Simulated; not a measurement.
# Rn⁴⁺ in [Hg] 6p2: an all-electron calculation

Wanted: eigenvalues, radial structure and energy terms of the radon ion Rn4+.

The numbers are computed with a radial shooting solver on a logarithmic mesh, Libxc functionals (scalar-relativistic Kohn-Sham, SCAN, spin-polarised, spherical densities, finite nucleus; open shells are filled with parallel spins first), except any that are marked as measured or tabulated.

### 1 Starting point

| Item | Value |
| --- | --- |
| element | radon (Z = 86) |
| charge | +4 |
| electrons | 82 |
| configuration | [Hg] 6p2 |
| nuclear rms radius | 5.6915 fm |

The outer shells:

Rn⁴⁺
```
[Hg] core
6p [↑ ][↑ ][  ]
```

In the logs a row gives level, spin channel, occupation and eigenvalue; Etot, Ekin, Encl (electron-nucleus), Eh (Hartree) and Exc are energies, all in hartree; err is the last residual, it the number of iterations.

### 2 The run

Settings of this run:

```text
Z 86
configuration [Hg] 6p2
relativity scalar-relativistic
functional scan,scan
spin polarised
nucleus finite rms 5.6915 fm
c 137.035999084
```

The log of the run:

```text
1s      1   1.0000       -3627.49657237
2s      1   1.0000        -663.10526473
2p      1   3.0000        -562.55629329
3s      1   1.0000        -164.38540001
3p      1   3.0000        -135.81263940
3d      1   5.0000        -108.32638363
4s      1   1.0000         -40.69332106
4p      1   3.0000         -31.29787464
4d      1   5.0000         -20.92104027
4f      1   7.0000          -9.65590302
5s      1   1.0000          -9.13255136
5p      1   3.0000          -6.39221792
5d      1   5.0000          -3.32161458
6s      1   1.0000          -2.32818480
6p      1   2.0000          -1.69324578
1s      2   1.0000       -3627.49429564
2s      2   1.0000        -663.10398437
2p      2   3.0000        -562.55425372
3s      2   1.0000        -164.38380860
3p      2   3.0000        -135.81074453
3d      2   5.0000        -108.32426168
4s      2   1.0000         -40.69117341
4p      2   3.0000         -31.29600566
4d      2   5.0000         -20.91825270
4f      2   7.0000          -9.65175339
5s      2   1.0000          -9.13211848
5p      2   3.0000          -6.39550973
5d      2   5.0000          -3.31292655
6s      2   1.0000          -2.24851035
6p      2   0.0000          -1.58743545
Etot -23547.29528033225
Ekin 26984.635731824503
Encl -58930.372281513024
Eh 8818.148787610502
Exc -419.7075182542327
err 7.59080711552791e-06
it 19
```

### 3 Orbitals and density

From the orbitals of this run (lengths in bohr):

| level | occupation | energy (eV) | <r> | outermost maximum (interpolated) | 90 % within | nodes |
| --- | --- | --- | --- | --- | --- | --- |
| 1s up | 1 | -98709 | 0.01504 | 0.00913 | 0.0277 | 0 |
| 1s down | 1 | -98709 | 0.01504 | 0.00913 | 0.0277 | 0 |
| 2s up | 1 | -18044.0 | 0.06323 | 0.0534 | 0.0985 | 1 |
| 2s down | 1 | -18044.0 | 0.06323 | 0.0534 | 0.0985 | 1 |
| 2p up | 3 | -15307.9 | 0.05799 | 0.0449 | 0.0947 | 0 |
| 2p down | 3 | -15307.9 | 0.05799 | 0.0449 | 0.0947 | 0 |
| 3s up | 1 | -4473.2 | 0.1630 | 0.151 | 0.239 | 2 |
| 3s down | 1 | -4473.1 | 0.1630 | 0.151 | 0.239 | 2 |
| 3p up | 3 | -3695.7 | 0.1659 | 0.152 | 0.248 | 1 |
| 3p down | 3 | -3695.6 | 0.1659 | 0.152 | 0.248 | 1 |
| 3d up | 5 | -2947.7 | 0.1507 | 0.124 | 0.233 | 0 |
| 3d down | 5 | -2947.7 | 0.1507 | 0.124 | 0.233 | 0 |
| 4s up | 1 | -1107.3 | 0.3564 | 0.337 | 0.510 | 3 |
| 4s down | 1 | -1107.3 | 0.3565 | 0.337 | 0.510 | 3 |
| 4p up | 3 | -851.66 | 0.3812 | 0.357 | 0.551 | 2 |
| 4p down | 3 | -851.61 | 0.3812 | 0.357 | 0.551 | 2 |
| 4d up | 5 | -569.29 | 0.3986 | 0.362 | 0.591 | 1 |
| 4d down | 5 | -569.21 | 0.3986 | 0.362 | 0.591 | 1 |
| 4f up | 7 | -262.75 | 0.4071 | 0.321 | 0.639 | 0 |
| 4f down | 7 | -262.64 | 0.4071 | 0.321 | 0.638 | 0 |
| 5s up | 1 | -248.51 | 0.7697 | 0.720 | 1.09 | 4 |
| 5s down | 1 | -248.50 | 0.7707 | 0.720 | 1.09 | 4 |
| 5p down | 3 | -174.03 | 0.8694 | 0.802 | 1.24 | 3 |
| 5p up | 3 | -173.94 | 0.8691 | 0.801 | 1.24 | 3 |
| 5d up | 5 | -90.386 | 1.067 | 0.929 | 1.57 | 2 |
| 5d down | 5 | -90.149 | 1.061 | 0.930 | 1.56 | 2 |
| 6s up | 1 | -63.353 | 1.764 | 1.61 | 2.50 | 5 |
| 6s down | 1 | -61.185 | 1.738 | 1.60 | 2.45 | 5 |
| 6p up | 2 | -46.076 | 2.077 | 1.91 | 2.94 | 4 |
| 6p down | 0 | -43.196 | 2.043 | 1.87 | 2.90 | 4 |

The radial density on a logarithmic grid:

| r (bohr) | 4πr²ρ (e/bohr) |
| --- | --- |
| 0.000675 | 8.937 |
| 0.00106 | 16.86 |
| 0.00164 | 30.26 |
| 0.00257 | 51.73 |
| 0.00399 | 80.13 |
| 0.00624 | 109.0 |
| 0.00969 | 121.8 |
| 0.0150 | 112.2 |
| 0.0236 | 112.7 |
| 0.0366 | 153.1 |
| 0.0572 | 155.8 |
| 0.0889 | 131.6 |
| 0.139 | 154.8 |
| 0.216 | 93.60 |
| 0.335 | 108.5 |
| 0.525 | 49.43 |
| 0.815 | 29.28 |
| 1.28 | 12.10 |
| 1.98 | 3.553 |
| 3.10 | 0.4314 |

Radial Coulomb (F) and exchange (G) integrals, eV:

| integral | shells | value |
| --- | --- | --- |
| F0 | 6p, 6p | 11.780 |
| F2 | 6p, 6p | 6.543 |
| F0 | 6p, 6s | 12.645 |
| G1 | 6p, 6s | 8.162 |
| F0 | 6p, 5d | 14.205 |
| F2 | 6p, 5d | 4.900 |
| G1 | 6p, 5d | 1.693 |
| G3 | 6p, 5d | 1.549 |
| F0 | 6p, 5p | 14.597 |
| F2 | 6p, 5p | 4.042 |

X-ray form factor f at sin θ/λ (1/Å): 0.05: 81.24, 0.15: 75.96, 0.25: 68.41, 0.4: 57.69, 0.6: 46.57, 1: 32.35, 1.5: 21.62.

### 4 What came out

```
                        quantity                   value
                    total energy     -23547.2953 hartree
exchange-correlation share of it                  1.78 %
                            −T/E                  1.1460
          highest occupied level       6p up, -46.076 eV
    most extended occupied level  6p up, <r> = 2.08 bohr
 radius at density 0.001 e/bohr³               3.53 bohr
    maxima of the radial density                       4
         ionisation energy, NIST          53 (theory) eV
```

What this shows: The radial density shows 4 maxima for 6 occupied principal shells; where shells overlap, one shows as a shoulder or not at all. Relativity lifts −T/E to 1.146. The top level binds by 46.076 eV, 87 % of the NIST ionisation energy of 53 eV; the potential of a semilocal functional falls off too fast, so its top eigenvalue is too shallow. Open shells are spherical and high-spin; term and fine-structure splittings are not resolved. Spin-orbit splitting is averaged out at the scalar-relativistic level.

The run behind this took 0.36 s of wall time on one thread (processor not recorded).
